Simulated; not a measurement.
# CH3FN2Si: a spread of methods and bases

Aim: run CH3FN2Si under a spread of inputs, and see what each costs and gives.

Method: the settings change from run to run; program: unnamed code, Gaussian basis.

## 1. The relaxed structure

The structure was relaxed beforehand with PBE0-D4 in a triple-zeta def2 set.

SMILES `N[SiH]1N=C1F`, 8 atoms, charge 0, spin multiplicity 1.

Atoms are counted from 1 here; the program's logs count them from 0.

Bond lengths: N1–Si2 1.683 Å, N1–H6 1.006 Å, N1–H7 1.005 Å, Si2–N3 1.773 Å, Si2–C4 1.763 Å, Si2–H8 1.473 Å, N3–C4 1.271 Å, C4–F5 1.322 Å. Angles: Si2–N1–H6 124.2°, Si2–N1–H7 122.3°, H6–N1–H7 113.5°, N1–Si2–N3 121.7°, N1–Si2–C4 125.4°, N1–Si2–H8 108.3°, N3–Si2–C4 42.1°, N3–Si2–H8 120.8°, C4–Si2–H8 123.7°, Si2–N3–C4 68.5°, Si2–C4–N3 69.4°, Si2–C4–F5 164.1°, N3–C4–F5 126.4°.

Geometry (Å):

```xyz
8
CH3FN2Si
N    -1.4342   -0.2827   -0.2607
Si    0.2210   -0.4808   -0.0325
N     1.4029    0.5960   -0.7998
C     1.3449    0.7872    0.4559
F     2.0136    1.6978    1.1423
H    -1.8860    0.6081   -0.3775
H    -2.0675   -1.0624   -0.3014
H     0.4971   -1.9203    0.1179
```

## 2. CAM-B3LYP/cc-pVTZ-DK

This run has multiplicity 3, finite nuclei.

Input file in.yaml:

```yaml
crystal:
  periodic: [false, false, false]
  atoms:
    - {symbol: N, position_ang: [-1.434233, -0.282700, -0.260669]}
    - {symbol: Si, position_ang: [0.221016, -0.480777, -0.032547]}
    - {symbol: N, position_ang: [1.402946, 0.595952, -0.799778]}
    - {symbol: C, position_ang: [1.344939, 0.787208, 0.455890]}
    - {symbol: F, position_ang: [2.013631, 1.697792, 1.142292]}
    - {symbol: H, position_ang: [-1.885973, 0.608081, -0.377537]}
    - {symbol: H, position_ang: [-2.067451, -1.062357, -0.301360]}
    - {symbol: H, position_ang: [0.497125, -1.920299, 0.117909]}
basis:
  gaussian: {orbitals: cc-pVTZ-DK, nuclear_model: gaussian}
magnetization: {spin_polarized: true, initial_magnetization: 2}
hamiltonian: {xc: {name: CAM-B3LYP}}
output: {forces: true}
```

Started as:

```
> dft run in.yaml --threads 2 --pin off --events-out ev --progress --plain --max-ram 4352MiB
```

What it wrote, cut to the lines that bear on the results:

```text
Functional definition: CAM-B3LYP
  name "CAM-B3LYP"
  cite "Yanai, Tew & Handy, Chem. Phys. Lett. 393, 51 (2004) doi:10.1016/j.cplett.2004.06.011"
  cite "Iikura, Tsuneda, Yanai & Hirao, J. Chem. Phys. 115, 3540 (2001) doi:10.1063/1.1383587"
  cite "Becke, Phys. Rev. A 38, 3098 (1988) doi:10.1103/PhysRevA.38.3098"
  cite "Lee, Yang & Parr, Phys. Rev. B 37, 785 (1988) doi:10.1103/PhysRevB.37.785"
  cite "Vosko, Wilk & Nusair, Can. J. Phys. 58, 1200 (1980) doi:10.1139/p80-159"
[...]
  # Exact exchange under (alpha + beta erf(omega r))/r, Becke's under what is left of 1/r.
[...]
1132 factors; their error is unknown
264 factors; integrals over basis functions are off by at most 1.1e-5 eV
[...]
mean field -14677.24779937 eV, -539.3789080308 hartree, gradient 7.6e-5 eV, S^2 2.011733; 2 other end points of the search recorded, 0 dependent functions left out
[...]
reference -14677.24790939 eV, -539.3789120739 hartree; 24, 22 occupied and 172, 174 virtual orbitals, 1132 factors
Total energy: -14677.24790939 eV, -539.3789120739 hartree
Relativity: scalar
Atom 0 at    -1.434233    -0.282700    -0.260669 Å, force     0.168225    -0.121389     0.114355 eV/Å
Atom 1 at     0.221016    -0.480777    -0.032547 Å, force    -0.409463    -0.625762    -0.613400 eV/Å
Atom 2 at     1.402946     0.595952    -0.799778 Å, force    -0.494215    -1.737743    -4.675527 eV/Å
Atom 3 at     1.344939     0.787208     0.455890 Å, force     0.645641     2.268147     4.028569 eV/Å
Atom 4 at     2.013631     1.697792     1.142292 Å, force     0.176168     0.125072     1.154327 eV/Å
Atom 5 at    -1.885973     0.608081    -0.377537 Å, force     0.052993     0.036093    -0.007811 eV/Å
Atom 6 at    -2.067451    -1.062357    -0.301360 Å, force    -0.036038    -0.027787     0.022991 eV/Å
Atom 7 at     0.497125    -1.920299     0.117909 Å, force    -0.103311     0.083369    -0.023505 eV/Å
Dipole moment:    -0.837831    -0.442484     0.016611 e Å
```

Wall time 6 s (2 threads of Intel Xeon 6975P-C, shared host); peak memory 0.62 GiB.

Largest force 5.012 eV/Å, dipole 4.55 D, ⟨S²⟩ 2.012.

## 3. r2SCAN50/6-31G

Set apart from the defaults: unrestricted orbitals, a point charge of 1.00 e beside it.

Changes to in.yaml since step 2:

```diff
@@ -12,5 +12,5 @@
 basis:
-  gaussian: {orbitals: cc-pVTZ-DK, nuclear_model: gaussian}
-magnetization: {spin_polarized: true, initial_magnetization: 2}
-hamiltonian: {xc: {name: CAM-B3LYP}}
+  gaussian: {orbitals: 6-31G, point_charges: [{charge: 1.00, position_ang: [6.179, 0.675, 0.151]}]}
+magnetization: {spin_polarized: true, initial_magnetization: 0}
+hamiltonian: {xc: {name: r2SCAN50}}
 output: {forces: true}
```

Same command.

What it wrote, cut to the lines that bear on the results:

```text
Functional definition: r2SCAN50
  name "r2SCAN50"
  cite "Bursch, Neugebauer, Ehlert & Grimme, J. Chem. Phys. 156, 134105 (2022) doi:10.1063/5.0086040"
  cite "Furness, Kaplan, Ning, Perdew & Sun, J. Phys. Chem. Lett. 11, 8208 (2020) doi:10.1021/acs.jpclett.0c02405"
  cite "Furness, Kaplan, Ning, Perdew & Sun, J. Phys. Chem. Lett. 11, 9248 (2020) doi:10.1021/acs.jpclett.0c03077"
  parent r2scan
[...]
702 factors; integrals over basis functions are off by at most 2.2e-4 eV
[...]
mean field -14648.84369290 eV, -538.3350763711 hartree, gradient 8.4e-5 eV, S^2 0.000000; 0 other end points of the search recorded, 0 dependent functions left out
[...]
reference -14648.84369798 eV, -538.3350765577 hartree; 23, 23 occupied and 32, 32 virtual orbitals, 702 factors
Total energy: -14648.84369798 eV, -538.3350765577 hartree
Atom 0 at    -1.434233    -0.282700    -0.260669 Å, force    -1.187439     0.237312    -0.108067 eV/Å
Atom 1 at     0.221016    -0.480777    -0.032547 Å, force    -1.635939    -2.403986     0.456108 eV/Å
Atom 2 at     1.402946     0.595952    -0.799778 Å, force     1.639749     1.063785    -0.999277 eV/Å
Atom 3 at     1.344939     0.787208     0.455890 Å, force    -0.015751     0.126501    -0.213647 eV/Å
Atom 4 at     2.013631     1.697792     1.142292 Å, force     0.868273     0.928691     0.806434 eV/Å
Atom 5 at    -1.885973     0.608081    -0.377537 Å, force     0.114097    -0.277505     0.036612 eV/Å
Atom 6 at    -2.067451    -1.062357    -0.301360 Å, force     0.192092     0.234876     0.011890 eV/Å
Atom 7 at     0.497125    -1.920299     0.117909 Å, force     0.148351     0.034939     0.039489 eV/Å
Dipole moment:    -1.026059    -0.596237     0.138638 e Å
```

Wall time 1.7 s (2 threads of Intel Xeon 6975P-C, shared host).

Largest force 2.943 eV/Å, dipole 5.74 D, ⟨S²⟩ 0.000.

## 4. B2GP-PLYP/def2-TZVPD

Options: charge -1, multiplicity 2, high accuracy.

Changes to in.yaml since step 3:

```diff
@@ -12,5 +12,7 @@
 basis:
-  gaussian: {orbitals: 6-31G, point_charges: [{charge: 1.00, position_ang: [6.179, 0.675, 0.151]}]}
-magnetization: {spin_polarized: true, initial_magnetization: 0}
-hamiltonian: {xc: {name: r2SCAN50}}
+  gaussian: {orbitals: def2-TZVPD}
+total_charge: -1
+magnetization: {spin_polarized: true, initial_magnetization: 1}
+hamiltonian: {xc: {name: B2GP-PLYP}}
+accuracy: high
 output: {forces: true}
```

Launched as before.

What it wrote, cut to the lines that bear on the results:

```text
Functional definition: B2GP-PLYP
  name "B2GP-PLYP"
  cite "Karton, Tarnopolsky, Lamère, Schatz & Martin, J. Phys. Chem. A 112, 12868 (2008) doi:10.1021/jp801805p"
  cite "Becke, Phys. Rev. A 38, 3098 (1988) doi:10.1103/PhysRevA.38.3098"
  cite "Lee, Yang & Parr, Phys. Rev. B 37, 785 (1988) doi:10.1103/PhysRevB.37.785"
[...]
3597 factors; integrals over basis functions are off by at most 4.0e-9 eV
[...]
mean field -14641.31290773 eV, -538.0583251208 hartree, gradient 6.3e-8 eV, S^2 0.750666; 7 other end points of the search recorded, 0 dependent functions left out
9 core orbitals not correlated: weight in the atoms' cores, before any rotation towards them, 1.000 or more for the frozen orbitals, at most 0.000 for the correlated occupied ones
reference -14641.31292520 eV, -538.0583257626 hartree; 15, 14 occupied and 197, 198 virtual orbitals, 3597 factors
second order -29.15284135 eV of doubles, -0.00000000 eV of singles
[...]
Total energy: -14651.80794808 eV, -538.4440107399 hartree
Atom 0 at    -1.434233    -0.282700    -0.260669 Å, force     0.702349     0.214355     0.140697 eV/Å
Atom 1 at     0.221016    -0.480777    -0.032547 Å, force    -1.116405    -0.668974    -0.269449 eV/Å
Atom 2 at     1.402946     0.595952    -0.799778 Å, force     0.473970     0.369233    -0.230778 eV/Å
Atom 3 at     1.344939     0.787208     0.455890 Å, force    -0.375948    -0.725587    -0.198625 eV/Å
Atom 4 at     2.013631     1.697792     1.142292 Å, force     0.556929     0.698070     0.410495 eV/Å
Atom 5 at    -1.885973     0.608081    -0.377537 Å, force    -0.119784     0.240739     0.019538 eV/Å
Atom 6 at    -2.067451    -1.062357    -0.301360 Å, force    -0.265052    -0.478696    -0.031140 eV/Å
Atom 7 at     0.497125    -1.920299     0.117909 Å, force     0.143941     0.350860     0.159262 eV/Å
Dipole moment:     0.984523     0.623508     0.436197 e Å
```

It took 87 s on 2 threads of Intel Xeon 6975P-C, shared host; peak memory 1.8 GiB.

Largest force 1.329 eV/Å, ⟨S²⟩ 0.751.

## 5. r2SCANh/def2-TZVP

Set apart from the defaults: D3(BJ) dispersion.

Changes to in.yaml since step 4:

```diff
@@ -12,7 +12,3 @@
 basis:
-  gaussian: {orbitals: def2-TZVPD}
-total_charge: -1
-magnetization: {spin_polarized: true, initial_magnetization: 1}
-hamiltonian: {xc: {name: B2GP-PLYP}}
-accuracy: high
-output: {forces: true}
+  gaussian: {orbitals: def2-TZVP}
+hamiltonian: {xc: {name: r2SCANh}, dispersion: d3bj}
```

Launched as before.

What it wrote, cut to the lines that bear on the results:

```text
Warning: the engine holds no damping parameters fitted to this dispersion correction and functional, so the run takes those fitted to r2scanh beside the three-body term, which d3bj leaves out (hamiltonian.dispersion, under Limitations)
Functional definition: r2SCANh
  name "r2SCANh"
  cite "Bursch, Neugebauer, Ehlert & Grimme, J. Chem. Phys. 156, 134105 (2022) doi:10.1063/5.0086040"
  cite "Furness, Kaplan, Ning, Perdew & Sun, J. Phys. Chem. Lett. 11, 8208 (2020) doi:10.1021/acs.jpclett.0c02405"
  cite "Furness, Kaplan, Ning, Perdew & Sun, J. Phys. Chem. Lett. 11, 9248 (2020) doi:10.1021/acs.jpclett.0c03077"
  parent r2scan
[...]
1030 factors; their error is unknown
[...]
mean field -14658.41620522 eV, -538.6868597106 hartree, gradient 1.8e-5 eV, S^2 0.000000; 0 other end points of the search recorded, 0 dependent functions left out
reference -14658.41621431 eV, -538.6868600446 hartree; 23, 23 occupied and 156, 156 virtual orbitals, 1030 factors
Total energy: -14658.46076081 eV, -538.6884970983 hartree
```

Run time: 2.2 s. Hardware: 2 threads of Intel Xeon 6975P-C, shared host.

## 6. PBEsol/def2-mTZVP

Options: multiplicity 3, coordinates scaled by 1.12.

Input file in.yaml:

```yaml
crystal:
  periodic: [false, false, false]
  atoms:
    - {symbol: N, position_ang: [-1.606341, -0.316624, -0.291949]}
    - {symbol: Si, position_ang: [0.247538, -0.538470, -0.036453]}
    - {symbol: N, position_ang: [1.571300, 0.667466, -0.895752]}
    - {symbol: C, position_ang: [1.506331, 0.881672, 0.510596]}
    - {symbol: F, position_ang: [2.255266, 1.901528, 1.279367]}
    - {symbol: H, position_ang: [-2.112289, 0.681051, -0.422842]}
    - {symbol: H, position_ang: [-2.315545, -1.189839, -0.337523]}
    - {symbol: H, position_ang: [0.556780, -2.150735, 0.132059]}
basis:
  gaussian: {orbitals: def2-mTZVP}
magnetization: {spin_polarized: true, initial_magnetization: 2}
hamiltonian: {xc: {name: PBEsol}}
```

The command is unchanged.

What it wrote:

```text
Functional definition: PBEsol
  name "PBEsol"
  cite "Perdew et al., Phys. Rev. Lett. 100, 136406 (2008) doi:10.1103/PhysRevLett.100.136406"
  cite "Perdew, Burke & Ernzerhof, Phys. Rev. Lett. 77, 3865 (1996) doi:10.1103/PhysRevLett.77.3865"
  parent pbesol
  exchange = pbesol_x
  correlation = pbesol_c
949 factors; their error is unknown
mean field evaluation 1: about -14593.2160 eV, gradient 5.8e1 eV
mean field evaluation 2: about -14495.6652 eV, gradient 1.3e2 eV
mean field evaluation 4: about -14602.9344 eV, gradient 3.1e1 eV
mean field evaluation 8: about -14607.2742 eV, gradient 4.2e0 eV
mean field evaluation 16: about -14607.4121 eV, gradient 4.7e-2 eV
mean field evaluation 32: about -14607.3973 eV, gradient 5.4e-5 eV
mean field evaluation 64: about -14605.3946 eV, gradient 5.2e0 eV
mean field -14607.39730115 eV, -536.8119495676 hartree, gradient 1.6e-5 eV, S^2 2.007336; 8 other end points of the search recorded, 0 dependent functions left out
reference -14607.39733919 eV, -536.8119509656 hartree; 24, 22 occupied and 83, 85 virtual orbitals, 949 factors
Total energy: -14607.39733919 eV, -536.8119509656 hartree
```

Wall time 4.1 s (2 threads of Intel Xeon 6975P-C, shared host).

⟨S²⟩ 2.007.

## 7. B97/def2-TZVPP

Input file in.yaml:

```yaml
crystal:
  periodic: [false, false, false]
  atoms:
    - {symbol: N, position_ang: [-1.434233, -0.282700, -0.260669]}
    - {symbol: Si, position_ang: [0.221016, -0.480777, -0.032547]}
    - {symbol: N, position_ang: [1.402946, 0.595952, -0.799778]}
    - {symbol: C, position_ang: [1.344939, 0.787208, 0.455890]}
    - {symbol: F, position_ang: [2.013631, 1.697792, 1.142292]}
    - {symbol: H, position_ang: [-1.885973, 0.608081, -0.377537]}
    - {symbol: H, position_ang: [-2.067451, -1.062357, -0.301360]}
    - {symbol: H, position_ang: [0.497125, -1.920299, 0.117909]}
basis:
  gaussian: {orbitals: def2-TZVPP}
hamiltonian: {xc: {name: B97}}
output: {forces: true}
```

The command is unchanged.

What it wrote, cut to the lines that bear on the results:

```text
Functional definition: B97
  name "B97"
  cite "Becke, J. Chem. Phys. 107, 8554 (1997) doi:10.1063/1.475007"
[...]
      + integral(e_c_pw_opposite_spin*poly(b97_u_opposite, cos0, cos1, cos2))
1114 factors; their error is unknown
[...]
mean field -14659.58898871 eV, -538.7299587086 hartree, gradient 2.3e-5 eV, S^2 0.000000; 0 other end points of the search recorded, 0 dependent functions left out
[...]
reference -14659.58901169 eV, -538.7299595532 hartree; 23, 23 occupied and 185, 185 virtual orbitals, 1114 factors
Total energy: -14659.58901169 eV, -538.7299595532 hartree
Atom 0 at    -1.434233    -0.282700    -0.260669 Å, force    -0.127219    -0.002224    -0.015971 eV/Å
Atom 1 at     0.221016    -0.480777    -0.032547 Å, force    -0.013704    -0.278173     0.021165 eV/Å
Atom 2 at     1.402946     0.595952    -0.799778 Å, force     0.120104     0.033417    -0.425329 eV/Å
Atom 3 at     1.344939     0.787208     0.455890 Å, force    -0.052789    -0.043515     0.234208 eV/Å
Atom 4 at     2.013631     1.697792     1.142292 Å, force     0.193312     0.262461     0.198010 eV/Å
Atom 5 at    -1.885973     0.608081    -0.377537 Å, force    -0.049411     0.040611    -0.008818 eV/Å
Atom 6 at    -2.067451    -1.062357    -0.301360 Å, force    -0.062312    -0.029844    -0.004369 eV/Å
Atom 7 at     0.497125    -1.920299     0.117909 Å, force    -0.007983     0.017268     0.001104 eV/Å
Dipole moment:    -0.764681    -0.402573     0.099271 e Å
```

Wall time 4.6 s (2 threads of Intel Xeon 6975P-C, shared host); peak memory 0.5 GiB.

Largest force 0.443 eV/Å, dipole 4.18 D.

## 8. B2PLYP/STO-3G

This run has charge +1, multiplicity 2, density fitting with def2-universal-jkfit.

Changes to in.yaml since step 7:

```diff
@@ -12,4 +12,6 @@
 basis:
-  gaussian: {orbitals: def2-TZVPP}
-hamiltonian: {xc: {name: B97}}
+  gaussian: {orbitals: STO-3G, fitting: {mean_field: def2-universal-jkfit}}
+total_charge: 1
+magnetization: {spin_polarized: true, initial_magnetization: 1}
+hamiltonian: {xc: {name: B2PLYP}}
 output: {forces: true}
```

The command is unchanged.

What it wrote, cut to the lines that bear on the results:

```text
Functional definition: B2PLYP
  name "B2PLYP"
  cite "Grimme, J. Chem. Phys. 124, 034108 (2006) doi:10.1063/1.2148954"
  cite "Becke, Phys. Rev. A 38, 3098 (1988) doi:10.1103/PhysRevA.38.3098"
  cite "Lee, Yang & Parr, Phys. Rev. B 37, 785 (1988) doi:10.1103/PhysRevB.37.785"
[...]
488 factors; integrals over basis functions are off by at most 7.5e-3 eV
[...]
mean field -14454.23172750 eV, -531.1832185556 hartree, gradient 4.8e-6 eV, S^2 0.778668; 0 other end points of the search recorded, 0 dependent functions left out
9 core orbitals not correlated: weight in the atoms' cores, before any rotation towards them, 0.999 or more for the frozen orbitals, at most 0.000 for the correlated occupied ones
reference -14454.23183309 eV, -531.1832224359 hartree; 14, 13 occupied and 9, 10 virtual orbitals, 488 factors
second order -9.24566250 eV of doubles, -0.00000000 eV of singles
[...]
Total energy: -14456.72816197 eV, -531.2749608300 hartree
Atom 0 at    -1.434233    -0.282700    -0.260669 Å, force     2.640963     0.470475     0.358994 eV/Å
Atom 1 at     0.221016    -0.480777    -0.032547 Å, force    -3.469339    -5.130946    -0.301183 eV/Å
Atom 2 at     1.402946     0.595952    -0.799778 Å, force     0.481983    -0.470455    -5.183186 eV/Å
Atom 3 at     1.344939     0.787208     0.455890 Å, force     2.533332     3.990805     3.951408 eV/Å
Atom 4 at     2.013631     1.697792     1.142292 Å, force    -0.011175     0.173875     1.464493 eV/Å
Atom 5 at    -1.885973     0.608081    -0.377537 Å, force    -1.041079     1.684165    -0.296308 eV/Å
Atom 6 at    -2.067451    -1.062357    -0.301360 Å, force    -1.221087    -1.546707     0.007597 eV/Å
Atom 7 at     0.497125    -1.920299     0.117909 Å, force     0.086402     0.828788    -0.001816 eV/Å
Dipole moment:    -0.689247    -0.376439     0.080322 e Å
```

Wall time 1.5 s (2 threads of Intel Xeon 6975P-C, shared host).

Largest force 6.201 eV/Å, ⟨S²⟩ 0.779.

## 9. PBEsol/def2-mTZVP

Set apart from the defaults: charge +1, multiplicity 2, atoms shaken by 0.03 Å, D4 dispersion.

Input file in.yaml:

```yaml
crystal:
  periodic: [false, false, false]
  atoms:
    - {symbol: N, position_ang: [-1.381498, -0.295340, -0.309609]}
    - {symbol: Si, position_ang: [0.217018, -0.452990, -0.052342]}
    - {symbol: N, position_ang: [1.432656, 0.579638, -0.779691]}
    - {symbol: C, position_ang: [1.383787, 0.769849, 0.408001]}
    - {symbol: F, position_ang: [2.037976, 1.721275, 1.112316]}
    - {symbol: H, position_ang: [-1.891036, 0.625442, -0.367464]}
    - {symbol: H, position_ang: [-2.104417, -1.041808, -0.284255]}
    - {symbol: H, position_ang: [0.468088, -1.946245, 0.126097]}
basis:
  gaussian: {orbitals: def2-mTZVP}
total_charge: 1
magnetization: {spin_polarized: true, initial_magnetization: 1}
hamiltonian: {xc: {name: PBEsol}, dispersion: d4}
```

Launched as before.

What it wrote:

```text
Functional definition: PBEsol
  name "PBEsol"
  cite "Perdew et al., Phys. Rev. Lett. 100, 136406 (2008) doi:10.1103/PhysRevLett.100.136406"
  cite "Perdew, Burke & Ernzerhof, Phys. Rev. Lett. 77, 3865 (1996) doi:10.1103/PhysRevLett.77.3865"
  parent pbesol
  exchange = pbesol_x
  correlation = pbesol_c
949 factors; their error is unknown
mean field evaluation 1: about -14574.6408 eV, gradient 8.2e1 eV
mean field evaluation 2: about -14457.5498 eV, gradient 1.6e2 eV
mean field evaluation 4: about -14594.4791 eV, gradient 4.6e1 eV
mean field evaluation 8: about -14603.5530 eV, gradient 1.9e0 eV
mean field evaluation 16: about -14603.5473 eV, gradient 2.4e-3 eV
mean field -14603.54727179 eV, -536.6704635984 hartree, gradient 3.3e-5 eV, S^2 0.752651; 1 other end points of the search recorded, 0 dependent functions left out
reference -14603.54730615 eV, -536.6704648610 hartree; 23, 22 occupied and 84, 85 virtual orbitals, 949 factors
Total energy: -14603.59223766 eV, -536.6721160638 hartree
```

Wall time 1.3 s (2 threads of Intel Xeon 6975P-C, shared host).

⟨S²⟩ 0.753.

## 10. All runs side by side

| level | charge | multiplicity | geometry | functions | energy (eV) | time |
| --- | --- | --- | --- | --- | --- | --- |
| CAM-B3LYP/cc-pVTZ-DK | 0 | 3 | relaxed | 196 | -14677.248 | 6 s |
| r2SCAN50/6-31G | 0 | 1 | relaxed, point charge | 55 | -14648.844 | 1.7 s |
| B2GP-PLYP/def2-TZVPD | -1 | 2 | relaxed | 221 | -14651.808 | 87 s |
| r2SCANh/def2-TZVP | 0 | 1 | relaxed | 179 | -14658.461 | 2.2 s |
| PBEsol/def2-mTZVP | 0 | 3 | scaled | 107 | -14607.397 | 4.1 s |
| B97/def2-TZVPP | 0 | 1 | relaxed | 208 | -14659.589 | 4.6 s |
| B2PLYP/STO-3G | 1 | 2 | relaxed | 32 | -14456.728 | 1.5 s |
| PBEsol/def2-mTZVP | 1 | 2 | shaken | 107 | -14603.592 | 1.3 s |

## 11. What came out

| quantity | value |
| --- | --- |
| runs | 8 |
| quickest | PBEsol/def2-mTZVP, 1.3 s |
| slowest | B2GP-PLYP/def2-TZVPD, 87 s |
| spread of total energies, same state and geometry | 1.1 eV |

B2GP-PLYP/def2-TZVPD took 67 times as long as PBEsol/def2-mTZVP. The jobs differ in tasks and options as well as level. Total energies at one charge and spin differ by 1 eV between levels, so only differences within one level mean anything. At the PBE0-D4/def2-TZVP geometry and in the same state, runs without warnings or point charges leave forces up to 0.44 eV/Å (B97/def2-TZVPP).
